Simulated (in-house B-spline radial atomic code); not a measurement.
# Hf: a fraction of an electron removed from 5d

The exact energy is linear between whole electron numbers. How far does fractional-occupation HF stray from that for Hf, with charge removed from 5d step by step?

Program: in-house B-spline radial atomic code version 1. Level of theory: scalar-relativistic (spin-free one-electron X2C) Hartree-Fock (fractional occupations), spin-polarised, spherical fractional occupations, Fermi nucleus, basis-set limit. These are calculated values, not measurements, unless marked.

## 1. What is computed

| Quantity | Value |
| --- | --- |
| element | hafnium (Z = 72) |
| charge | 0 |
| electrons | 72 |
| configuration | [Xe] 4f14 5d2 6s2 |
| Hamiltonian | scalar-relativistic (X2C) |
| nucleus | Fermi, rms radius 5.347 fm |

The outer shells:

[Xe] 4f14 5d2 6s2
```
[Xe] core
4f [↑↓][↑↓][↑↓][↑↓][↑↓][↑↓][↑↓]
5d [↑ ][↑ ][  ][  ][  ]
6s [↑↓]
```

Where spins are not typed, each open shell is filled with up spins first.

## 2. The start, at fraction 0

The run's settings:

```ini
Z = 72
electrons = 72.0
configuration = [Xe] 4f14 5d2 6s2
hamiltonian = x2c
method = hf,
spin_polarised = True
nucleus = fermi
rms_radius = 5.347
mass_number = 180
atomic_mass = 179.946559537
speed_of_light = 137.035999084
```

## 3. 0.07 electron removed from 5d

The settings differ from step 2 so:

```diff
@@ -1,4 +1,4 @@
 Z = 72
-electrons = 72.0
-configuration = [Xe] 4f14 5d2 6s2
+electrons = 71.93
+configuration = [Xe] 4f14 5d1.93 6s2
 hamiltonian = x2c
```

## 4. 0.2 electron removed from 5d

The settings differ from step 3 so:

```diff
@@ -1,4 +1,4 @@
 Z = 72
-electrons = 71.93
-configuration = [Xe] 4f14 5d1.93 6s2
+electrons = 71.8
+configuration = [Xe] 4f14 5d1.8 6s2
 hamiltonian = x2c
```

## 5. 0.27 electron removed from 5d

The settings differ from step 4 so:

```diff
@@ -1,4 +1,4 @@
 Z = 72
-electrons = 71.8
-configuration = [Xe] 4f14 5d1.8 6s2
+electrons = 71.73
+configuration = [Xe] 4f14 5d1.73 6s2
 hamiltonian = x2c
```

## 6. 0.49 electron removed from 5d

The settings differ from step 5 so:

```diff
@@ -1,4 +1,4 @@
 Z = 72
-electrons = 71.73
-configuration = [Xe] 4f14 5d1.73 6s2
+electrons = 71.51
+configuration = [Xe] 4f14 5d1.51 6s2
 hamiltonian = x2c
```

## 7. 0.5 electron removed from 5d

The settings differ from step 6 so:

```diff
@@ -1,4 +1,4 @@
 Z = 72
-electrons = 71.51
-configuration = [Xe] 4f14 5d1.51 6s2
+electrons = 71.5
+configuration = [Xe] 4f14 5d1.5 6s2
 hamiltonian = x2c
```

## 8. 0.56 electron removed from 5d

The settings differ from step 7 so:

```diff
@@ -1,4 +1,4 @@
 Z = 72
-electrons = 71.5
-configuration = [Xe] 4f14 5d1.5 6s2
+electrons = 71.44
+configuration = [Xe] 4f14 5d1.44 6s2
 hamiltonian = x2c
```

## 9. 0.75 electron removed from 5d

The settings differ from step 8 so:

```diff
@@ -1,4 +1,4 @@
 Z = 72
-electrons = 71.44
-configuration = [Xe] 4f14 5d1.44 6s2
+electrons = 71.25
+configuration = [Xe] 4f14 5d1.25 6s2
 hamiltonian = x2c
```

## 10. 0.8 electron removed from 5d

The settings differ from step 9 so:

```diff
@@ -1,4 +1,4 @@
 Z = 72
-electrons = 71.25
-configuration = [Xe] 4f14 5d1.25 6s2
+electrons = 71.2
+configuration = [Xe] 4f14 5d1.2 6s2
 hamiltonian = x2c
```

## 11. 0.99 electron removed from 5d

The settings differ from step 10 so:

```diff
@@ -1,4 +1,4 @@
 Z = 72
-electrons = 71.2
-configuration = [Xe] 4f14 5d1.2 6s2
+electrons = 71.01
+configuration = [Xe] 4f14 5d1.01 6s2
 hamiltonian = x2c
```

## 12. 1 electron removed from 5d

The settings differ from step 11 so:

```diff
@@ -1,4 +1,4 @@
 Z = 72
-electrons = 71.01
-configuration = [Xe] 4f14 5d1.01 6s2
+electrons = 71.0
+configuration = [Xe] 4f14 5d1 6s2
 hamiltonian = x2c
```

How does the energy change with the fraction, and which way and how far does it bend from the straight line between the ends?

The runs gave:

| fraction | energy change (eV) | less the straight line (eV) | level 5d up (eV) | sum of <r²> (bohr²) |
| --- | --- | --- | --- | --- |
| 0 | 0.0000 | 0.0000 | -1.787 | 79.675 |
| 0.07 | 0.1365 | -0.1700 | -2.113 | 77.672 |
| 0.2 | 0.4519 | -0.4238 | -2.745 | 74.343 |
| 0.27 | 0.6563 | -0.5258 | -3.097 | 72.719 |
| 0.49 | 1.4641 | -0.6812 | -4.260 | 68.188 |
| 0.5 | 1.5070 | -0.6821 | -4.314 | 68.000 |
| 0.56 | 1.7758 | -0.6760 | -4.645 | 66.895 |
| 0.75 | 2.7605 | -0.5232 | -5.728 | 63.671 |
| 0.8 | 3.0542 | -0.4484 | -6.022 | 62.882 |
| 0.99 | 4.3062 | -0.0282 | -7.165 | 60.081 |
| 1 | 4.3782 | 0.0000 | -7.227 | 59.941 |

**Reading.** From fraction 0 to 1 the energy changes by 4.378 eV. It sags under the straight line by up to 0.68 eV (at 0.5); exact theory is straight between whole electron numbers, so this convex bend is an error (delocalisation) that favours fractional charges. Slater's transition state, the slope from the orbital energy at fraction 0.5 (Janak's theorem), gives 4.314 eV for the whole step. The tabulated ionisation energy is 6.82507 ± 1.2e-05 eV (measured; NIST Atomic Spectra Database), so the whole step is off by -2.45 eV, and minus the highest level at fraction 0 (1.787 eV) by -5.04 eV. Spin-orbit coupling is left out. Open shells are averaged (over orientations, and over spins where the run is restricted), while tables refer to the lowest levels. Here exact exchange is taken at spherical fractional occupations, which leaves self-interaction in open p, d and f shells; that spoils the energies somewhat, at whole numbers too.

**Sources of the measured values.**

NIST Atomic Spectra Database reports: ionisation energy of Hf 6.82507 eV.

Timing: 11 timed runs behind this took 0.36 to 0.5 s of wall time each (median 0.4 s), on one thread (processor not recorded).
